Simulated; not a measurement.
A first try at a test of the smearing width of YbSi2, space group P6/mmm, using the program, Python API.

`smear.py`:
```python
"""Smearing width test for YbSi2."""

import dft as az
import pandas as pd


def main() -> None:
    xtal = (
        az.Lattice.from_parameters(4.085802, 4.085802, 4.112152, alpha=90, beta=90, gamma=120)
        .space_group(191)
        .atom("Yb", (0.0, 0.0, 0.0))
        .atom("Si", (2 / 3, 1 / 3, 0.5))
    )

    setup = (
        xtal.calculation()
        .functional("pbesol")
        .basis(510)  # cutoff of the orbital basis
        .kpoints(9, 9, 7)  # sampling of the Brillouin zone
        .mixing("anderson", beta=0.005, ndim=1)
        .scf(max_iterations=60)
    )

    rows = []
    for value in [0.3, 0.2, 0.1, 0.05]:
        summary = setup.occupations("methfessel_paxton", width=value).run(threads=1, backend="cpu").report
        rows.append((value, summary["free_energy_ev"] / len(summary["lattice"]["sites"]), summary["n_iterations"], summary["n_kpoints"]))

    table = pd.DataFrame(rows, columns=["width (eV)", "F/atom (eV)", "iterations", "k-points"])
    print(table.round(5).to_string(index=False))

    # the last row is the reference
    for row in rows[:-1]:
        shift = 1000 * (row[1] - rows[-1][1])
        print(f"{row[0]}: {shift:+.2f} meV/atom" + ("  (within 1 meV)" if abs(shift) < 1 else ""))


if __name__ == "__main__":
    main()
```

```console
$ python smear.py
Traceback (most recent call last):
  File "smear.py", line 39, in <module>
    main()
    ~~~~^^
  File "smear.py", line 26, in main
    summary = setup.occupations("methfessel_paxton", width=value).run(threads=1, backend="cpu").report
              ~~~~~~~~~~~~~~~~~~~~~~~~~~~~~~~~~~~~~~~~~~~~~~~~~~~~~~~^^^^^^^^^^^^^^^^^^^^^^^^^^
  ...
dft.NonConvergedError: did not converge after 60 iterations: dr2 = 2.75e-1 (threshold 1.00e-7), under the density mixer `anderson`; raise `scf.max_iter`, which need not help a stalled SCF, or adjust the mixing (`scf.mixing`) or, under a smearing, its width (`scf.occupations.width`, in either direction: another width is another result); this SCF holds its density and magnetisation to the symmetry operations that it keeps, and cannot end on a state that breaks one of them: if the state sought breaks one, re-run with `crystal.symmetry.detect: false`, without `crystal.symmetry.time_reversal: true`, on a non-collinear deck whose state breaks time reversal, with `crystal.symmetry.time_reversal: false` beside it (there exact exchange or a DFT+U term alone can polarise the run; a magnetic state wants starting moments), where the deck allows it (that run may end on another state, and need not converge either)
$ echo $?
1
```
(Library frames cut from the traceback.)

Find the fault and give the corrected script.

The fault: the mixing step is far too small. Mended:

```diff
--- before
+++ after
@@ -19,3 +19,2 @@
         .kpoints(9, 9, 7)  # sampling of the Brillouin zone
-        .mixing("anderson", beta=0.005, ndim=1)
         .scf(max_iterations=60)
```

After the fix:

Output of `python smear.py`:
```text
 width (eV)  F/atom (eV)  iterations  k-points
       0.30  -4973.66558          11        48
       0.20  -4973.68199          15        48
       0.10  -4973.68132          10        48
       0.05  -4973.68094          10        48
0.3: +15.35 meV/atom
0.2: -1.06 meV/atom
0.1: -0.38 meV/atom  (within 1 meV)
```

Reading the output:
- Semilocal functionals put the nearly full 4f shell of Yb too close to the Fermi level.
- The narrowest width needs the finest mesh, so the last row is no converged reference.
- The structure comes from a database of computed cells and needn't be a stable or known phase.
- It ran for 20 s on 1 thread of Arm Neoverse V1, on a shared host, peak memory 0.47 GiB.
